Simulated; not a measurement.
**Al2InN3: a line through an energy map**

One line of a two-coordinate grid on Al2InN3 (Cmc2_1, No. 36; 12 atoms in the cell): volume per atom is varied, at stretch along b over the lengths across it = 1.027.

Method: DFT LDA, scalar-relativistic, plane waves, PAW.

16 further runs of the same task are left out: 16 set aside as unsound or not needed.

## Step 1: The starting structure

Symmetry: Cmc2_1, No. 36, orthorhombic system. The conventional cell has a = 9.672 Å, b = 5.563 Å, c = 5.166 Å, α = 90.00°, β = 90.00°, γ = 90.00°. Al (site symmetry 1) is surrounded by 4 N at 1.88 to 1.89 Å. Around In (site symmetry m) lie 4 N at 2.14 to 2.16 Å. Around N (site symmetry 1) lie 3 Al at 1.88 to 1.89 Å and 1 In at 2.14 Å. N (site symmetry m) is surrounded by 2 Al at 1.88 Å and 2 In at 2.14 to 2.16 Å.

Coordinates:

```cif
data_structure
_symmetry_space_group_name_H-M 'P 1'
_symmetry_Int_Tables_number 1
_cell_length_a 5.5790
_cell_length_b 5.5790
_cell_length_c 5.1664
_cell_angle_alpha 90.000
_cell_angle_beta 90.000
_cell_angle_gamma 59.808
_cell_volume 138.99
loop_
_atom_site_label
_atom_site_type_symbol
_atom_site_fract_x
_atom_site_fract_y
_atom_site_fract_z
_atom_site_occupancy
Al1 Al 0.00794 0.33499 0.99169 1
Al2 Al 0.66501 0.99206 0.99169 1
Al3 Al 0.99206 0.66501 0.49169 1
Al4 Al 0.33499 0.00794 0.49169 1
In1 In 0.32220 0.67780 0.98745 1
In2 In 0.67780 0.32220 0.48745 1
N1 N 0.03509 0.33337 0.35621 1
N2 N 0.66663 0.96491 0.35621 1
N3 N 0.96491 0.66663 0.85621 1
N4 N 0.33337 0.03509 0.85621 1
N5 N 0.30026 0.69974 0.40476 1
N6 N 0.69974 0.30026 0.90476 1
```

It goes back to an entry of the Materials Project, which need not be the stable form.

This cell was relaxed beforehand with the same method: volume 11.58 Å³/atom, gap on the mesh 2.45 eV.

## Step 2: What is varied

The energy is mapped over volume and the cell's shape.

The axes are (1) volume per atom: 7 values from 10.19 to 12.97 Å³; (2) stretch along b over the lengths across it, relative to the relaxed cell: 7 values from 0.923 to 1.083.

Nothing else is relaxed (fractional coordinates fixed). Energies count from the relaxed crystal. Points are written as (first, second).

## Step 3: The run at (10.19 Å³, 1.027)

Input file input.yaml:

```yaml
crystal:
  lattice:
    - [4.5934048243, -2.7133393008, 0.0]
    - [4.5934048243, 2.7133393008, 0.0]
    - [0.0, 0.0, 4.9069817989]
  atoms:
    - { symbol: Al, position: [0.0079415211, 0.3349865408, 0.9916859604] }
    - { symbol: Al, position: [0.6650134592, 0.9920584789, 0.9916859604] }
    - { symbol: Al, position: [0.9920584789, 0.6650134592, 0.4916859604] }
    - { symbol: Al, position: [0.3349865408, 0.0079415211, 0.4916859604] }
    - { symbol: In, position: [0.3221999761, 0.6778000239, 0.9874513034] }
    - { symbol: In, position: [0.6778000239, 0.3221999761, 0.4874513034] }
    - { symbol: "N", position: [0.0350941391, 0.333373531, 0.3562094523] }
    - { symbol: "N", position: [0.666626469, 0.9649058609, 0.3562094523] }
    - { symbol: "N", position: [0.9649058609, 0.666626469, 0.8562094523] }
    - { symbol: "N", position: [0.333373531, 0.0350941391, 0.8562094523] }
    - { symbol: "N", position: [0.3002606421, 0.6997393579, 0.4047578412] }
    - { symbol: "N", position: [0.6997393579, 0.3002606421, 0.9047578412] }
basis:
  ecutwfc: 520.0
kpoints:
  mp_grid: { grid: [6, 6, 6] }
hamiltonian:
  xc: lda
  pseudopotentials: { kind: paw, paw: { folder: soft_1 } }
scf:
  occupations: { method: gaussian, width: 0.05 }
output:
  forces: true
  stress: true
  eigenvalues: true
```

On the command line:

```bash
$ dft run input.yaml --threads 4 --pin off --max-ram 8192MiB --backend cpu --events-out ev --progress --plain --runs-dir out
```

What it wrote (excerpt; [...] marks lines left out):

```text
Warning: <dir> the record states the generating functional pbe (its physics header spells it `PBE`), which answers neither for hamiltonian.xc's functional nor for the lda family's — results may be inconsistent (PPs are generated against a specific XC)
[...]
Warning: RAYON_NUM_THREADS=4 ignored (pool sized by the plan → 4); use --threads N
[...]
Pseudopotentials: kind: paw
Pseudopotential: Al, paw, valence charge 3, recommended cutoff 420 eV (normal), <dir>
Pseudopotential: In, paw, valence charge 13, recommended cutoff 420 eV (normal), <dir>
Pseudopotential: N, paw, valence charge 5, recommended cutoff 420 eV (normal), <dir>
Functional definition: SPW92
[...]
Crystal: 12 atoms, lattice volume = 122.316 Å³
Basis set: ecut = 520 eV, 3281 PW (Γ)
Bands: 46, of which v1, the nominal top of the filled ones, is band 34 counted from 1 (33 counted from 0)
Symmetry: 4 space group operations
Space group: Cmc21 (ITA 36), of the structure as read, at distance tolerance 5.0e-5 Å
k-points: 52 of 216 (time reversal used)
[...]
SCF iter   1: F=—  HF=-15228.415441 eV  |F-HF|=—  |Δ(HF+E_count)|=         —  Δρ=1.33e-1  dr2=2.47e1  ethr=3.10e-3  ⟨swp⟩=6.7  Hψ=10717  notcnv=0  defer=46
[...]
SCF iter   8: F=-15220.050472 eV  HF=-15220.050472 eV  |F-HF|=6.77e-9  |Δ(HF+E_count)|=   3.62e-8  Δρ=3.49e-6  dr2=1.13e-8  ethr=1.47e-10  ⟨swp⟩=12.5  Hψ=11184  notcnv=0
[...]
SCF converged after 8 iterations
Free energy (F): -15220.050472 eV
[...]
E sigma→0 (E₀):  -15220.050472 eV
Fermi energy:    11.568454 eV
[...]
--- Forces (eV/Å), atoms counted from 1 ---
  atom   1  Al     0.12147467    -0.35601181    -0.29596331
  atom   2  Al    -0.12147467    -0.35601181    -0.29596331
  atom   3  Al    -0.12147467     0.35601181    -0.29596331
  atom   4  Al     0.12147467     0.35601181    -0.29596331
  atom   5  In     0.00000000    -0.42428140    -0.28956201
  atom   6  In     0.00000000     0.42428140    -0.28956201
  atom   7  N      0.17046582    -0.48759896     0.25249342
  atom   8  N     -0.17046582    -0.48759896     0.25249342
[...]
--- Stress (GPa, compression-positive) ---
       35.217328       0.000000       0.000000
        0.000000      23.899157       0.000000
        0.000000       0.000000      35.496731
  P = ⅓ Tr σ = 31.5377 GPa (315.377 kbar)
--- Band table (eV; the first three rows and the last of 52) ---
[...]
```

Run time: 18 s. Hardware: 4 threads of Arm Neoverse N1, shared host; peak memory 0.6 GiB.

On the map this point reads 129 meV/atom.

## Step 4: Grid point (10.66 Å³, 1.027)

input.yaml, as its differences from that of step 3:

```diff
@@ -2,5 +2,5 @@
   lattice:
-    - [4.5934048243, -2.7133393008, 0.0]
-    - [4.5934048243, 2.7133393008, 0.0]
-    - [0.0, 0.0, 4.9069817989]
+    - [4.661926814, -2.7538154649, 0.0]
+    - [4.661926814, 2.7538154649, 0.0]
+    - [0.0, 0.0, 4.9801815644]
   atoms:
```

On the command line:

```bash
$ dft run input.yaml --threads 4 --pin off --max-ram 8192MiB --backend cpu --events-out ev --progress --plain --runs-dir out
```

What it wrote (excerpt; [...] marks lines left out):

```text
[...]
SCF converged after 8 iterations
Free energy (F): -15220.916490 eV
[...]
E sigma→0 (E₀):  -15220.916490 eV
Fermi energy:    10.810940 eV
[...]
--- Forces (eV/Å), atoms counted from 1 ---
  atom   1  Al     0.08894037    -0.29352863    -0.24817385
  atom   2  Al    -0.08894037    -0.29352863    -0.24817385
  atom   3  Al    -0.08894037     0.29352863    -0.24817385
  atom   4  Al     0.08894037     0.29352863    -0.24817385
  atom   5  In     0.00000000    -0.36899821    -0.22997791
  atom   6  In    -0.00000000     0.36899821    -0.22997791
  atom   7  N      0.11427654    -0.39137568     0.23252385
  atom   8  N     -0.11427654    -0.39137568     0.23252385
[...]
--- Stress (GPa, compression-positive) ---
       22.060356       0.000000       0.000000
        0.000000      11.995884       0.000000
        0.000000       0.000000      22.484947
  P = ⅓ Tr σ = 18.8471 GPa (188.471 kbar)
--- Band table (eV; the first three rows and the last of 52) ---
[...]
```

Wall time 16 s (4 threads of Arm Neoverse N1, shared host); peak memory 0.62 GiB.

On the map this point reads 57 meV/atom.

## Step 5: The run at (11.12 Å³, 1.027)

input.yaml, as its differences from that of step 4:

```diff
@@ -2,5 +2,5 @@
   lattice:
-    - [4.661926814, -2.7538154649, 0.0]
-    - [4.661926814, 2.7538154649, 0.0]
-    - [0.0, 0.0, 4.9801815644]
+    - [4.7284916254, -2.7931355174, 0.0]
+    - [4.7284916254, 2.7931355174, 0.0]
+    - [0.0, 0.0, 5.0512905414]
   atoms:
```

On the command line:

```bash
$ dft run input.yaml --threads 4 --pin off --max-ram 8192MiB --backend cpu --events-out ev --progress --plain --runs-dir out
```

What it wrote (excerpt; [...] marks lines left out):

```text
Warning: <dir> the record states the generating functional pbe (its physics header spells it `PBE`), which answers neither for hamiltonian.xc's functional nor for the lda family's — results may be inconsistent (PPs are generated against a specific XC)
[...]
Warning: RAYON_NUM_THREADS=4 ignored (pool sized by the plan → 4); use --threads N
[...]
[... 5 set-up lines as earlier in the session ...]
[...]
Crystal: 12 atoms, lattice volume = 133.428 Å³
Basis set: ecut = 520 eV, 3577 PW (Γ)
Bands: 46, of which v1, the nominal top of the filled ones, is band 34 counted from 1 (33 counted from 0)
[... 1 set-up line as earlier in the session ...]
Space group: Cmc21 (ITA 36), of the structure as read, at distance tolerance 5.1e-5 Å
k-points: 52 of 216 (time reversal used)
[...]
SCF iter   1: F=—  HF=-15228.362627 eV  |F-HF|=—  |Δ(HF+E_count)|=         —  Δρ=1.16e-1  dr2=2.15e1  ethr=3.10e-3  ⟨swp⟩=6.6  Hψ=10342  notcnv=0  defer=43
[...]
SCF iter   8: F=-15221.384953 eV  HF=-15221.384953 eV  |F-HF|=6.93e-9  |Δ(HF+E_count)|=   1.09e-7  Δρ=3.53e-6  dr2=1.30e-8  ethr=1.47e-10  ⟨swp⟩=12.3  Hψ=10879  notcnv=0
[...]
SCF converged after 8 iterations
Free energy (F): -15221.384953 eV
[...]
E sigma→0 (E₀):  -15221.384953 eV
Fermi energy:    10.111540 eV
[...]
--- Forces (eV/Å), atoms counted from 1 ---
  atom   1  Al     0.06131691    -0.23909826    -0.20623079
  atom   2  Al    -0.06131691    -0.23909826    -0.20623079
  atom   3  Al    -0.06131691     0.23909826    -0.20623079
  atom   4  Al     0.06131691     0.23909826    -0.20623079
  atom   5  In     0.00000000    -0.31967800    -0.17652535
  atom   6  In    -0.00000000     0.31967800    -0.17652535
  atom   7  N      0.07293822    -0.31134420     0.21092828
  atom   8  N     -0.07293822    -0.31134420     0.21092828
[...]
--- Stress (GPa, compression-positive) ---
       11.335261       0.000000       0.000000
        0.000000       2.355734       0.000000
        0.000000       0.000000      11.880620
  P = ⅓ Tr σ = 8.5239 GPa (85.239 kbar)
--- Band table (eV; the first three rows and the last of 52) ---
[...]
```

Run time: 16 s. Hardware: 4 threads of Arm Neoverse N1, shared host; peak memory 0.63 GiB.

That is 17 meV/atom from the zero.

## Step 6: The run at (11.58 Å³, 1.027)

input.yaml, as its differences from that of step 5:

```diff
@@ -2,5 +2,5 @@
   lattice:
-    - [4.7284916254, -2.7931355174, 0.0]
-    - [4.7284916254, 2.7931355174, 0.0]
-    - [0.0, 0.0, 5.0512905414]
+    - [4.7933215115, -2.8314307438, 0.0]
+    - [4.7933215115, 2.8314307438, 0.0]
+    - [0.0, 0.0, 5.1205461553]
   atoms:
```

On the command line:

```bash
$ dft run input.yaml --threads 4 --pin off --max-ram 8192MiB --backend cpu --events-out ev --progress --plain --runs-dir out
```

What it wrote (excerpt; [...] marks lines left out):

```text
[...]
SCF converged after 8 iterations
Free energy (F): -15221.529760 eV
[...]
E sigma→0 (E₀):  -15221.529760 eV
Fermi energy:    9.462837 eV
[...]
--- Forces (eV/Å), atoms counted from 1 ---
  atom   1  Al     0.03787233    -0.19151570    -0.16921198
  atom   2  Al    -0.03787233    -0.19151570    -0.16921198
  atom   3  Al    -0.03787233     0.19151570    -0.16921198
  atom   4  Al     0.03787233     0.19151570    -0.16921198
  atom   5  In     0.00000000    -0.27547692    -0.12854952
  atom   6  In     0.00000000     0.27547692    -0.12854952
  atom   7  N      0.04325957    -0.24453221     0.18841540
  atom   8  N     -0.04325957    -0.24453221     0.18841540
[...]
--- Stress (GPa, compression-positive) ---
        2.566720       0.000000       0.000000
        0.000000      -5.467918       0.000000
        0.000000       0.000000       3.210865
  P = ⅓ Tr σ = 0.1032 GPa (1.032 kbar)
--- Band table (eV; the first three rows and the last of 52) ---
[...]
```

Run time: 18 s. Hardware: 4 threads of Arm Neoverse N1, shared host; peak memory 0.65 GiB.

On the map this point reads 5 meV/atom.

## Step 7: Changing settings: ecutwfc left out

input.yaml, as its differences from that of step 6:

```diff
@@ -18,4 +18,2 @@
     - { symbol: "N", position: [0.6997393579, 0.3002606421, 0.9047578412] }
-basis:
-  ecutwfc: 520.0
 kpoints:
@@ -29,3 +27,3 @@
   forces: true
+  eigenvalues: true
   stress: true
-  eigenvalues: true
```

On the command line:

```bash
$ dft run input.yaml --threads 4 --pin off --max-ram 8192MiB --backend cpu --events-out ev --progress --plain --runs-dir out
```

What it wrote:

```text
Warning: <dir> the record states the generating functional pbe (its physics header spells it `PBE`), which answers neither for hamiltonian.xc's functional nor for the lda family's — results may be inconsistent (PPs are generated against a specific XC)
Warning: <dir> the record states the generating functional pbe (its physics header spells it `PBE`), which answers neither for hamiltonian.xc's functional nor for the lda family's — results may be inconsistent (PPs are generated against a specific XC)
Warning: <dir> the record states the generating functional pbe (its physics header spells it `PBE`), which answers neither for hamiltonian.xc's functional nor for the lda family's — results may be inconsistent (PPs are generated against a specific XC)
Warning: RAYON_NUM_THREADS=4 ignored (pool sized by the plan → 4); use --threads N
Engine: dft, aarch64-unknown-linux-gnu
[... 5 set-up lines as earlier in the session ...]
  exchange = slater_x
  correlation = pw_c
Crystal: 12 atoms, lattice volume = 138.992 Å³
Basis set: ecut = 420 eV, 2761 PW (Γ)
Bands: 46, of which v1, the nominal top of the filled ones, is band 34 counted from 1 (33 counted from 0)
[... 1 set-up line as earlier in the session ...]
Space group: Cmc21 (ITA 36), of the structure as read, at distance tolerance 5.2e-5 Å
k-points: 52 of 216 (time reversal used)
Non-local potential: Al, projectors of the file, l = 0: 2, l = 1: 2, l = 2: 1
Non-local potential: In, projectors of the file, l = 0: 2, l = 1: 2, l = 2: 2, l = 3: 1
Non-local potential: N, projectors of the file, l = 0: 2, l = 1: 2, l = 2: 1
PAW form: soft (Blöchl's): semilocal exchange-correlation on the pseudo side does not see the compensation charge
PAW frozen core: Al, regenerated for the run's functional, and the local potential with it (the file was generated under x = pbe(κ = 0.804, μ = 0.2195149727645171), c = pbe(β = 0.06672455060314922))
PAW frozen core: In, regenerated for the run's functional, and the local potential with it (the file was generated under x = pbe(κ = 0.804, μ = 0.2195149727645171), c = pbe(β = 0.06672455060314922))
PAW frozen core: N, regenerated for the run's functional, and the local potential with it (the file was generated under x = pbe(κ = 0.804, μ = 0.2195149727645171), c = pbe(β = 0.06672455060314922))
PAW one-centre angular grid: Al, 110 points (default); XC on 64 Gauss nodes
PAW one-centre angular grid: In, 590 points (default); XC on 64 Gauss nodes
PAW one-centre angular grid: N, 110 points (default); XC on 64 Gauss nodes
Initial density: superposition of atomic densities (chi_scale 0.1, normalization cell, long waves kept (reshape's long-wave potential 0.06 eV rms))
Initial wavefunctions: pseudopotential atomic-orbital guess
Functional: x = slater, c = lda
SCF iter   1: F=—  HF=-15227.911896 eV  |F-HF|=—  |Δ(HF+E_count)|=         —  Δρ=1.09e-1  dr2=2.01e1  ethr=3.10e-3  ⟨swp⟩=6.3  Hψ=10037  notcnv=0  defer=54
preconditioner: auto → Resta (q_TF=auto, 2.422 Å⁻¹)  ε∞=4.0  [insulator: Δε(μ)=3.515 eV  Ē_g=15.077 eV  σ=0.050 eV  W_gap=1.00  n_scr=26 (ndim 8)  ℏωp=26.0 eV  f_vac=0.000  D(μ)=0.00/eV (n_scr^D=0)  ε∞_Penn≈4.0]
SCF iter   2: F=—  HF=-15222.606332 eV  |F-HF|=—  |Δ(HF+E_count)|=    5.31e0  Δρ=4.51e-2  dr2=3.29e0  ethr=3.10e-3  ⟨swp⟩=2.9  Hψ=5130  notcnv=0  defer=305
SCF iter   3: F=—  HF=-15221.546064 eV  |F-HF|=—  |Δ(HF+E_count)|=    1.06e0  Δρ=1.14e-2  dr2=1.43e-1  ethr=3.10e-3  ⟨swp⟩=2.0  Hψ=3342  notcnv=0  defer=305
SCF iter   4: F=—  HF=-15221.506514 eV  |F-HF|=—  |Δ(HF+E_count)|=   3.96e-2  Δρ=1.25e-3  dr2=1.94e-3  ethr=2.10e-4  ⟨swp⟩=2.0  Hψ=3129  notcnv=0  defer=305
SCF iter   5: F=—  HF=-15221.506949 eV  |F-HF|=—  |Δ(HF+E_count)|=   4.35e-4  Δρ=3.16e-4  dr2=1.34e-4  ethr=2.85e-6  ⟨swp⟩=2.7  Hψ=4083  notcnv=0  defer=149
automatic band count: iteration 5 solves 43 bands in place of 46: the levels show a gap, and the empty bands left out lie too high to hold charge; the band table lists the bands solved (type scf.n_extra_bands for more)
SCF iter   6: F=—  HF=-15221.506936 eV  |F-HF|=—  |Δ(HF+E_count)|=   1.30e-5  Δρ=7.56e-5  dr2=5.81e-6  ethr=1.96e-7  ⟨swp⟩=2.1  Hψ=3867  notcnv=0  defer=149
SCF iter   7: F=—  HF=-15221.506935 eV  |F-HF|=—  |Δ(HF+E_count)|=   4.27e-7  Δρ=1.79e-5  dr2=3.42e-7  ethr=8.54e-9  ⟨swp⟩=2.8  Hψ=3987  notcnv=0  defer=149
SCF iter   8: F=-15221.506935 eV  HF=-15221.506935 eV  |F-HF|=5.70e-9  |Δ(HF+E_count)|=   1.04e-7  Δρ=3.26e-6  dr2=1.18e-8  ethr=1.47e-10  ⟨swp⟩=11.9  Hψ=10697  notcnv=0
SCF 1 converged in 8 iterations: F = -15221.506935 eV  dr2 = 1.18e-8
SCF converged after 8 iterations
Free energy (F): -15221.506935 eV
Harris-Foulkes:  -15221.506935 eV  (|F-HF|=5.70e-9)
Internal energy: -15221.506935 eV  (E = F + TS)
E sigma→0 (E₀):  -15221.506935 eV
Fermi energy:    9.462353 eV
--- Per-component energies (eV) ---
  E_band       = 60.852022
  E_kinetic    = 1325.245337
  E_local      = -3455.956500  (includes V_loc(G=0)·N_el)
  E_nonlocal   = 922.636224
  E_hartree    = 1366.964046
  E_xc         = -792.657389
  E_vxc        = -756.677712  (∫ρ·V_xc dr)
  E_paw        = -10639.379435  (= ΣΔE_a)
  E_vpaw       = -708.328666  (= ΣTr[D̂ρ^β])
  E_aug_tail   = 0.005036  (compensation charges beyond the density's cutoff)
  E_ewald      = -3949.636454
  E_core_change = 1.272200  (= ΣΔE_core)
  E_smearing   = -0.000000  (= −TS)
  E_closure    = -0.000000  (closes the sum)
  Σ components = -15221.506935   (vs F -15221.506935, Δ=0.00e0)
--- Forces (eV/Å), atoms counted from 1 ---
  atom   1  Al     0.03785029    -0.19152460    -0.16923041
  atom   2  Al    -0.03785029    -0.19152460    -0.16923041
  atom   3  Al    -0.03785029     0.19152460    -0.16923041
  atom   4  Al     0.03785029     0.19152460    -0.16923041
  atom   5  In     0.00000000    -0.27520765    -0.12840562
  atom   6  In     0.00000000     0.27520765    -0.12840562
  atom   7  N      0.04272814    -0.24409354     0.18845279
  atom   8  N     -0.04272814    -0.24409354     0.18845279
  atom   9  N     -0.04272814     0.24409354     0.18845279
  atom  10  N      0.04272814     0.24409354     0.18845279
  atom  11  N      0.00000000    -0.24792986     0.08995765
  atom  12  N      0.00000000     0.24792986     0.08995765
  max |Σ_I F_I| component: 6.39e-6 eV/Å
--- Stress (GPa, compression-positive) ---
        2.548558       0.000000       0.000000
        0.000000      -5.480234       0.000000
        0.000000       0.000000       3.194319
  P = ⅓ Tr σ = 0.0875 GPa (0.875 kbar)
--- Band table (eV; the first three rows and the last of 52) ---
  k-point 0: bands = ["-6.6070", "-5.9677", "-5.6313", "-5.4445", "-5.4043", "-5.2158", "-4.5316", "-4.4663", "-4.4577", "-4.3977", "-4.2792", "-3.6098", "-3.2634", "-3.1846", "-2.8767", "-2.6719", "2.3788", "3.4967", "3.5518", "3.9152", "4.0081", "4.6423", "4.7009", "5.6711", "5.7602", "5.8709", "5.9278", "6.0792", "6.1648", "7.4813", "7.6037", "8.1076", "8.2087", "8.2537", "10.6710", "12.8275", "13.4358", "13.7064", "16.0500", "16.0521", "16.0723", "16.6059", "17.3071"]
  k-point 1: bands = ["-6.5217", "-5.9428", "-5.5863", "-5.4400", "-5.4060", "-5.2461", "-4.5201", "-4.4765", "-4.4628", "-4.4053", "-4.2931", "-3.7161", "-3.2487", "-3.1791", "-2.9140", "-2.8056", "2.7558", "3.5544", "3.6476", "3.6788", "3.7941", "4.2048", "4.2715", "5.7453", "5.7810", "6.1583", "6.1607", "6.5021", "6.6702", "7.5355", "7.6385", "7.7064", "8.0746", "8.1549", "11.1347", "12.8870", "13.7729", "13.9878", "15.9277", "15.9735", "15.9747", "16.5954", "16.6780"]
  k-point 2: bands = ["-6.2989", "-5.9250", "-5.4776", "-5.4295", "-5.4107", "-5.3164", "-4.5010", "-4.4889", "-4.4535", "-4.4225", "-4.3250", "-4.0210", "-3.2142", "-3.1724", "-2.9924", "-2.9862", "3.2674", "3.2721", "3.4582", "3.6809", "4.0470", "4.0557", "4.0697", "5.2354", "5.2469", "6.3730", "6.7513", "6.8136", "7.3945", "7.5728", "7.7413", "7.8354", "7.9705", "8.0110", "11.9607", "13.0034", "14.5546", "14.6078", "15.4937", "15.5520", "15.6439", "15.7427", "16.0391"]
  k-point 51: bands = ["-5.7501", "-5.7501", "-5.7189", "-5.7189", "-5.0688", "-5.0688", "-4.4668", "-4.4668", "-4.4627", "-4.4627", "-4.0532", "-4.0532", "-3.8006", "-3.8006", "-3.2992", "-3.2992", "2.6270", "2.6270", "3.8632", "3.8632", "4.4012", "4.4012", "6.4177", "6.4177", "6.4288", "6.4288", "6.5594", "6.5594", "7.0779", "7.0779", "7.2804", "7.2804", "7.6065", "7.6065", "13.0533", "13.0533", "13.9679", "13.9679", "14.0930", "14.0930", "15.5669", "15.5669", "16.9715"]
```

Run time: 16 s. Hardware: 4 threads of Arm Neoverse N1, shared host; peak memory 0.54 GiB.

```tsv
run	ending	energy change	pressure (GPa)	gap (eV)	force (eV/Å)	cycles	time
step 6	converged	0	0.1	2.42	0.31	8	18 s
variant	converged	+1.9 meV/atom	0.1	2.42	0.31	8	16 s
```

Changing the cutoff moves the energy by +1.9 meV/atom.

[end of part 1 of 2]
